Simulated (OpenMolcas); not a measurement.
**Mn⁴⁺ among point charges: CASSCF and CASPT2 levels and susceptibility**

How does a field of 6 point charges split the states of Mn⁴⁺, and what χT follows?

Method: state-averaged CASSCF and CASPT2, spin-orbit coupling by RASSI with atomic mean-field integrals. Code: OpenMolcas 26.06.

## 1. The system

* Species: Mn⁴⁺ (manganese, Z = 25, 21 electrons)
* Basis: ANO-RCC-VDZP [5s4p2d1f], 34 functions
* Scalar Hamiltonian: DKH2, point nucleus
* Inactive shells: 1s 2s 2p 3s 3p
* Active space: 3 electrons in 5 orbitals (3d)
* Some configurations of this space: 3d³
* Orbitals: optimised for each spin and parity, averaged over all roots

The outer shells:

3d3
```
3d [↑ ][↑ ][↑ ][  ][  ]
```

The ion sits among 6 point charges of -1 e arranged as an octahedron (Oh), 1.67 Å from the ion.

The work runs as a chain of OpenMolcas steps in one folder; each step below is one input file. Labels, J, g values, rates, χT and fits are worked out afterwards by a script from the matrices that RASSI stores. The input lists half of the charges; inversion (Group=XYZ) makes the rest.

## 2. One- and two-electron integrals

a.inp

```
&GATEWAY
Coord
1

Mn 0.0 0.0 0.0
Basis=ANO-RCC-VDZP
Group=XYZ
NoMove
AngMom=0.0 0.0 0.0
AMFI
XField
3 Angstrom 0
1.670000 0.000000 0.000000 -1.000000
0.000000 1.670000 0.000000 -1.000000
0.000000 0.000000 1.670000 -1.000000
&SEWARD
```

Launch:

```
> OMP_NUM_THREADS=1 MOLCAS_MEM=1689 MOLCAS_PROJECT=a pymolcas a.inp > a.log
```

The log of the run:

```text
Basis set label: MN.ANO-RCC...5S4P2D1F.

      Electronic valence basis set:
      ------------------
      Associated Effective Charge  25.000000 au
      Associated Actual Charge     25.000000 au
      Nuclear Model: Point charge

      Shell  nPrim  nBasis  Cartesian Spherical Contaminant
         s      21       5        X
         p      15       4        X
         d      10       2                 X
         f       6       1                 X
                  Relativistic Douglas-Kroll-Hess integrals:
                    - DKH order of Hamiltonian: 2
                    - DKH order of Properties : 0
                  Atomic mean-field integrals
```

## 3. Reference wave functions, quartets of even parity, 10 roots

a.inp

```
&RASSCF
FileOrb=start.orb
Symmetry=1
Spin=4
nActEl=3 0 0
Inactive=3 6
Ras2=5 0
CIRoot=10 10 1
SDav=10
CIMx=300
Iter=120 100
PrWF=0.3
OrbListing=Nothing
MaxOrb=0
>>> COPY $Project.JobIph JOB001
```

start.orb holds the contracted functions of the basis, ordered by shell, or the orbitals of the step before.

The log of the run, shortened:

```text
[...]
      Number of active orbitals                  5
[...]
      Spin quantum number                      1.5
[...]
      Active orbitals                            5   0
[...]
      Number of CSFs                            10
      Number of root(s) required                10
[...]
      Convergence after  8 iterations
[...]
      Natural orbitals and occupation numbers for root  1
      sym 1:   1.000000   0.000000   0.000000   1.000000   1.000000
      Natural orbitals and occupation numbers for root  2
      sym 1:   1.000000   0.246861   0.753139   0.246861   0.753139
      Natural orbitals and occupation numbers for root  3
      sym 1:   1.000000   0.249344   0.750656   0.750656   0.249344
::    RASSCF root number  1 Total energy:  -1161.17581572
::    RASSCF root number  2 Total energy:  -1161.16179580
::    RASSCF root number  3 Total energy:  -1161.16179580
[...]
::    RASSCF root number  7 Total energy:  -1161.15088222
::    RASSCF root number  8 Total energy:  -1161.06742665
::    RASSCF root number  9 Total energy:  -1161.06742665
::    RASSCF root number 10 Total energy:  -1161.06742665
```

## 4. CASSCF: doublets of even parity, 40 roots

a.inp

```
&RASSCF
FileOrb=start.orb
Symmetry=1
Spin=2
nActEl=3 0 0
Inactive=3 6
Ras2=5 0
CIRoot=40 40 1
SDav=40
CIMx=300
Iter=120 100
PrWF=0.3
OrbListing=Nothing
MaxOrb=0
>>> COPY $Project.JobIph JOB002
```

Launch:

```
> OMP_NUM_THREADS=1 MOLCAS_MEM=1689 MOLCAS_PROJECT=a pymolcas a.inp > a.log
```

The log of the run, shortened:

```text
[...]
      Number of active orbitals                  5
[...]
      Spin quantum number                      0.5
[...]
      Active orbitals                            5   0
[...]
      Number of CSFs                            40
      Number of root(s) required                40
[...]
      Convergence after  7 iterations
[...]
      Natural orbitals and occupation numbers for root  1
      sym 1:   0.823126   0.162150   0.164803   0.920676   0.929245
      Natural orbitals and occupation numbers for root  2
      sym 1:   0.958905   0.164803   0.162150   0.861355   0.852786
      Natural orbitals and occupation numbers for root  3
      sym 1:   0.844285   0.328564   0.197706   0.855842   0.773603
::    RASSCF root number  1 Total energy:  -1161.07420732
::    RASSCF root number  2 Total energy:  -1161.07420732
::    RASSCF root number  3 Total energy:  -1161.07209000
[...]
::    RASSCF root number 27 Total energy:  -1161.01440674
::    RASSCF root number 28 Total energy:  -1161.01440674
::    RASSCF root number 29 Total energy:  -1160.94892500
::    RASSCF root number 30 Total energy:  -1160.94686157
```

## 5. State interaction with spin-orbit coupling

a.inp

```
&RASSI
NrOfJobIphs=2 10 40
1 2 3 4 5 6 7 8 9 10
1 2 3 4 5 6 7 8 9 10 11 12 13 14 15 16 17 18 19 20 21 22 23 24 25 26 27
28 29 30 31 32 33 34 35 36 37 38 39 40
IphNames
JOB001
JOB002
EJob
SpinOrbit
DIPRint=1.0
SOCoupling=1000.0
Subsets=2
Property=9
'ANGMOM' 1 'ANGMOM' 2 'ANGMOM' 3 'MLTPL  1' 1 'MLTPL  1' 2 'MLTPL  1' 3
'AMFI' 1 'AMFI' 2 'AMFI' 3
SOProperty=3
'ANGMOM' 1 'ANGMOM' 2 'ANGMOM' 3
```

Launch:

```
> OMP_NUM_THREADS=1 MOLCAS_MEM=1689 MOLCAS_PROJECT=a pymolcas a.inp > a.log
```

The log of the run, shortened:

```text
SPIN-FREE ENERGIES:
  (Shifted by EMIN (a.u.) =      -1161.1758157202)
 SF State       Relative EMIN(au)   Rel lowest level(eV)    D:o, cm**(-1)      L_eff
     1             0.0000000000        0.0000000000              0.0000         3.0
     2             0.0140199171        0.3815013795           3077.0161         3.0
     3             0.0140199171        0.3815013795           3077.0161         3.0
     4             0.0140199171        0.3815013795           3077.0161         3.0
     5             0.0249334957        0.6784749812           5472.2698         3.0
     6             0.0249334957        0.6784749812           5472.2698         3.0
     7             0.0249334957        0.6784749812           5472.2698         3.0
    11             0.1016084034        2.7649055121          22300.4669         4.0
    12             0.1016084034        2.7649055121          22300.4669         4.0
    13             0.1037257217        2.8225206770          22765.1645         4.1
[...]
Eigenvalues of complex Hamiltonian:
   -----------------------------------
  (Shifted by EMIN (a.u.) =      -1161.1758157202)
 SO State       Relative EMIN(au)   Rel lowest level(eV)    D:o, cm**(-1)     J-value
     1            -0.0005282960        0.0000000000              0.0000         2.5
     2            -0.0005282960        0.0000000000              0.0000         2.5
     3            -0.0005282960        0.0000000000              0.0000         2.5
     4            -0.0005282960        0.0000000000              0.0000         2.5
     5             0.0130565570        0.3696626801           2981.5306         2.4
     6             0.0130565570        0.3696626801           2981.5306         2.4
     7             0.0134942658        0.3815733438           3077.5966         2.5
     8             0.0134942658        0.3815733438           3077.5966         2.5
     9             0.0134942658        0.3815733437           3077.5966         2.5
    10             0.0134942658        0.3815733437           3077.5966         2.5
    11             0.0139713791        0.3945562589           3182.3108         2.6
[...]
```

Time for these steps: 8.9 s (1 thread of Arm Neoverse V2, shared host).

Spin-free states, with their symmetry labels:

```tsv
state	degeneracy	E (cm-1)	free-ion L (%)
4A2	1	0	F (100)
4T2	3	3077	F (100)
4T1	3	5472	F (100)
2E	2	22300	G (87)
2T1	3	22765	G (88)
2A1	1	23350	G (100)
4T1	3	23789	P (100)
2T2	3	24465	G (97)
2T1	3	29007	H (55)
2T2	3	29414	H (82)
2E	2	30897	H (68)
2T1	3	31683	H (61)
2T1	3	32172	H (74)
2T2	3	33940	D (79)
2E	2	35425	D (65)
2A2	1	49797	F (100)
2T2	3	50250	F (99)
2T1	3	51052	F (99)
2E	2	76822	D (100)
2T2	3	77828	D (99)
```

With spin-orbit coupling:

| E (cm-1) | Degeneracy | Label | 2S+1 | g |
| --- | --- | --- | --- | --- |
| 0.0 | 4 | Γ8 | 4 |  |
| 2982 | 2 | Γ7 | 4 | 2.49 2.49 2.49 |
| 3078 | 4 | Γ8 | 4 |  |
| 3182 | 4 | Γ8 | 4 |  |
| 3270 | 2 | Γ6 | 4 | 2.66 2.66 2.66 |
| 5283 | 2 | Γ7 | 4 | 0.49 0.49 0.49 |
| 5401 | 4 | Γ8 | 4 |  |
| 5855 | 4 | Γ8 | 4 |  |
| 6116 | 2 | Γ6 | 4 | 4.65 4.65 4.65 |
| 22257 | 4 | Γ8 | 2 |  |
| 22763 | 2 | Γ6 | 2 | 1.82 1.82 1.82 |
| 22909 | 4 | Γ8 | 2 |  |
| 23518 | 2 | Γ6 | 4 | 2.61 2.61 2.61 |
| 23676 | 2 | Γ6 | 2 | 3.95 3.95 3.95 |
| 23676 | 4 | Γ8 | 4 |  |
| 24095 | 2 | Γ7 | 4 | 2.51 2.51 2.51 |
| 24100 | 4 | Γ8 | 4 |  |
| 24306 | 2 | Γ7 | 2 | 2.37 2.37 2.37 |
| 24676 | 4 | Γ8 | 2 |  |
| 28778 | 2 | Γ6 | 2 | 1.86 1.86 1.86 |
| 29174 | 4 | Γ8 | 2 |  |
| 29587 | 4 | Γ8 | 2 |  |
| 29760 | 2 | Γ7 | 2 | 3.63 3.63 3.63 |
| 31039 | 4 | Γ8 | 2 |  |

Principal g values are given for doublets only; a zero marks a field direction without first-order Zeeman splitting.

Powder χT (cm³ K/mol): 1.24 at 2 K, 1.24 at 5 K, 1.24 at 10 K, 1.25 at 20 K, 1.27 at 50 K, 1.30 at 100 K, 1.33 at 150 K, 1.36 at 200 K, 1.40 at 250 K, 1.43 at 300 K.

A ligand-field fit to the states below 45000 cm-1 gives 10Dq = 3215 cm-1, B = 1329 cm-1 and C = 5011 cm-1 (C/B = 3.77), with a deviation of 69 cm-1.

Orbitals of the lowest block (energies include the constant potential of the surroundings):

```tsv
shell	space	energy (hartree)	mean occupation	⟨r²⟩ (bohr²)
1s	inactive	-242.7879	2.000	0.00495
2s	inactive	-29.8943	2.000	0.0909
2p	inactive	-25.2484	6.000	0.0744
3s	inactive	-4.0963	2.000	0.817
3p	inactive	-2.6760	6.000	0.896
3d	RAS2		3.000	1.14
```

## 6. CASPT2: IPEA 0.25, imaginary shift 0.1 (closed shells correlated: 3s 3p)

a.inp

```
>>> COPY JOB001 $Project.JobIph
&CASPT2
Multistate=10 1 2 3 4 5 6 7 8 9 10
NoMult
Frozen=2 3
IPEA=0.25
Imaginary=0.1
MaxIter=60
WThr=0.0 0.3 0.05
PrWF=0.5
NoMix
>>> COPY JOB002 $Project.JobIph
&CASPT2
Multistate=40 1 2 3 4 5 6 7 8 9 10 11 12 13 14 15 16 17 18 19 20 21 22
23 24 25 26 27 28 29 30 31 32 33 34 35 36 37 38 39 40
NoMult
Frozen=2 3
IPEA=0.25
Imaginary=0.1
MaxIter=60
WThr=0.0 0.3 0.05
PrWF=0.5
NoMix
```

The log of the run:

```text
Orbital specifications:
      -----------------------

      Symmetry species                           1   2
                                                ag  au
      Frozen orbitals                            2   3
      Inactive orbitals                          1   3
      Active orbitals                            5   0
      Secondary orbitals                         7  13
      Deleted orbitals                           0   0
      Number of basis functions                 15  19
Type of calculation                        SS-CASPT2
      Fock operator                              state-specific
      IPEA shift                                 0.25
      Real shift                                 0.00
      Imaginary shift                            0.10
      The input orbitals will be transformed to quasi-canonical
Reference energy:       -1161.1758157202
      E2 (Non-variational):      -0.2280096840
      Shift correction:          -0.0000527921
      E2 (Variational):          -0.2280624760
      Total energy:           -1161.4038781962
      Residual norm:              0.0000001413
      Reference weight:           0.96780
      Contributions to the CASPT2 correlation energy
      Active & Virtual Only:         -0.0117463017
      One Inactive Excited:          -0.0996731834
      Two Inactive Excited:          -0.1165901988
Reference energy:       -1161.1617958031
      E2 (Non-variational):      -0.2306679206
      Shift correction:          -0.0000557338
      E2 (Variational):          -0.2307236544
      Total energy:           -1161.3925194575
      Residual norm:              0.0000002472
      Reference weight:           0.96688
      Contributions to the CASPT2 correlation energy
      Active & Virtual Only:         -0.0120118697
      One Inactive Excited:          -0.1009648376
      Two Inactive Excited:          -0.1176912133
::    CASPT2 Root  1     Total energy:  -1161.40387820
::    CASPT2 Root  2     Total energy:  -1161.39251946
::    CASPT2 Root  3     Total energy:  -1161.39253736
::    CASPT2 Root  4     Total energy:  -1161.38948811
::    CASPT2 Root  5     Total energy:  -1161.38058160
::    CASPT2 Root  6     Total energy:  -1161.37994894
::    CASPT2 Root  7     Total energy:  -1161.38036229
::    CASPT2 Root  8     Total energy:  -1161.31093021
::    CASPT2 Root  9     Total energy:  -1161.31093124
::    CASPT2 Root 10     Total energy:  -1161.31138797
Orbital specifications:
      -----------------------

      Symmetry species                           1   2
                                                ag  au
      Frozen orbitals                            2   3
      Inactive orbitals                          1   3
      Active orbitals                            5   0
      Secondary orbitals                         7  13
      Deleted orbitals                           0   0
      Number of basis functions                 15  19
Type of calculation                        SS-CASPT2
      Fock operator                              state-specific
      IPEA shift                                 0.25
      Real shift                                 0.00
      Imaginary shift                            0.10
      The input orbitals will be transformed to quasi-canonical
Reference energy:       -1161.0742073167
      E2 (Non-variational):      -0.2381257131
      Shift correction:          -0.0000621867
      E2 (Variational):          -0.2381878998
      Total energy:           -1161.3123952166
      Residual norm:              0.0000000964
      Reference weight:           0.96514
      Contributions to the CASPT2 correlation energy
      Active & Virtual Only:         -0.0140126695
      One Inactive Excited:          -0.1048965963
      Two Inactive Excited:          -0.1192164473
Reference energy:       -1161.0742073167
      E2 (Non-variational):      -0.2378771317
      Shift correction:          -0.0000619959
      E2 (Variational):          -0.2379391276
      Total energy:           -1161.3121464443
      Residual norm:              0.0000000956
      Reference weight:           0.96521
      Contributions to the CASPT2 correlation energy
      Active & Virtual Only:         -0.0140131530
      One Inactive Excited:          -0.1046496378
      Two Inactive Excited:          -0.1192143410
::    CASPT2 Root  1     Total energy:  -1161.31239522
::    CASPT2 Root  2     Total energy:  -1161.31214644
::    CASPT2 Root  3     Total energy:  -1161.31031727
::    CASPT2 Root  4     Total energy:  -1161.31026400
::    CASPT2 Root  5     Total energy:  -1161.31028082
::    CASPT2 Root  6     Total energy:  -1161.30918391
::    CASPT2 Root  7     Total energy:  -1161.30373774
::    CASPT2 Root  8     Total energy:  -1161.30391017
::    CASPT2 Root  9     Total energy:  -1161.30387493
::    CASPT2 Root 10     Total energy:  -1161.28205438
::    CASPT2 Root 11     Total energy:  -1161.28253368
::    CASPT2 Root 12     Total energy:  -1161.28257817
::    CASPT2 Root 13     Total energy:  -1161.27941729
::    CASPT2 Root 14     Total energy:  -1161.27944718
::    CASPT2 Root 15     Total energy:  -1161.27948328
::    CASPT2 Root 16     Total energy:  -1161.27387657
::    CASPT2 Root 17     Total energy:  -1161.27418063
::    CASPT2 Root 18     Total energy:  -1161.26841290
::    CASPT2 Root 19     Total energy:  -1161.26837854
::    CASPT2 Root 20     Total energy:  -1161.26875035
::    CASPT2 Root 21     Total energy:  -1161.26454587
::    CASPT2 Root 22     Total energy:  -1161.26450200
::    CASPT2 Root 23     Total energy:  -1161.26465212
::    CASPT2 Root 24     Total energy:  -1161.26537164
::    CASPT2 Root 25     Total energy:  -1161.26644471
::    CASPT2 Root 26     Total energy:  -1161.26649088
::    CASPT2 Root 27     Total energy:  -1161.25344031
::    CASPT2 Root 28     Total energy:  -1161.25341438
::    CASPT2 Root 29     Total energy:  -1161.20019710
::    CASPT2 Root 30     Total energy:  -1161.19782948
```

This run: 2.6 s of run time, 1 thread of Arm Neoverse V2, shared host.

SS-CASPT2: lowest energy less the reference's lowest, -0.2281 hartree; reference weights 0.960 to 0.968.

Spin-free states, with their symmetry labels:

```tsv
state	degeneracy	E (cm-1)	free-ion L (%)
4A2	1	0	F (100)
4T2	3	2713	F (100)
4T1	3	5175	F (100)
2E	2	20105	G (87)
4T1	3	20366	P (100)
2T1	3	20541	G (88)
2A1	1	20783	G (100)
2T2	3	21956	G (97)
2T1	3	26664	H (55)
2T2	3	27309	H (82)
2E	2	28499	H (68)
2T1	3	29709	H (61)
2T2	3	30238	D (79)
2T1	3	30575	H (74)
2E	2	33020	D (65)
2A2	1	44703	F (100)
2T2	3	45235	F (99)
2T1	3	46059	F (99)
2E	2	68829	D (100)
2T2	3	70077	D (99)
```

With spin-orbit coupling:

```tsv
E (cm-1)	Degeneracy	Label	2S+1	g
0	4	Γ8	4	
2630	2	Γ7	4	2.50 2.50 2.50
2740	4	Γ8	4	
2840	4	Γ8	4	
2920	2	Γ6	4	2.65 2.65 2.65
5000	2	Γ7	4	0.51 0.51 0.51
5110	4	Γ8	4	
5570	4	Γ8	4	
5830	2	Γ6	4	4.64 4.64 4.64
20070	4	Γ8	2	
20090	2	Γ6	4	2.48 2.48 2.48
20240	4	Γ8	4	
20470	2	Γ6	2	1.66 1.66 1.66
20690	4	Γ8	4	
20690	2	Γ7	4	2.66 2.66 2.66
20760	4	Γ8	2	
21240	2	Γ6	2	3.92 3.92 3.92
21810	2	Γ7	2	2.52 2.52 2.52
22190	4	Γ8	2	
26450	2	Γ6	2	1.83 1.83 1.83
26890	4	Γ8	2	
27430	4	Γ8	2	
27670	2	Γ7	2	3.64 3.64 3.64
28670	4	Γ8	2
```

Powder χT (cm³ K/mol): 1.16 at 2 K, 1.16 at 5 K, 1.17 at 10 K, 1.18 at 20 K, 1.20 at 50 K, 1.23 at 100 K, 1.27 at 150 K, 1.31 at 200 K, 1.34 at 250 K, 1.38 at 300 K.

## 7. The methods side by side

A. CASSCF
B. SS-CASPT2, IPEA 0.25, imaginary shift 0.1 (closed shells correlated: 3s 3p)

```tsv
method	ground state	first state of that spin (cm-1)	first gap with spin-orbit (cm-1)	χT at 300 K
A	4A2	4T2 3077	2981.5	1.43
B	4A2	4T2 2713	2632.5	1.38
```

## 8. Results

| quantity | value |
| --- | --- |
| method | SS-CASPT2, IPEA 0.25, imaginary shift 0.1 (closed shells correlated: 3s 3p) |
| spin-free ground state | 4A2, 1-fold in its orbital part |
| first state of the same spin within the active space | 4T2 at 2710 cm⁻¹ |
| lowest level | 4-fold Γ8 |
| next level | 2632.5 cm⁻¹ |
| χT at 300 K | 1.38 cm³ K/mol |
| effective moment at 300 K | 3.32 μB |

Cost by method:

```tsv
method	time of its own steps	time with the reference
A. CASSCF	8.9 s	8.9 s
B. SS-CASPT2, IPEA 0.25, imaginary shift 0.1, +3s 3p	2.6 s	12 s
```

Times are of one thread on a shared host.

In words: The spin-free ground state (4A2) comes to 100 % from free-ion F terms and keeps the highest spin of the shell. χT at 300 K is 1.38, against 1.88 cm³ K/mol for the spin alone, so spin-orbit coupling lowers it. CASPT2 does not keep the components of a term degenerate, and the means are used. The field of point charges can differ much from that of real complexes. Point charges carry no covalency, so the field is a model and not that of real ligands.
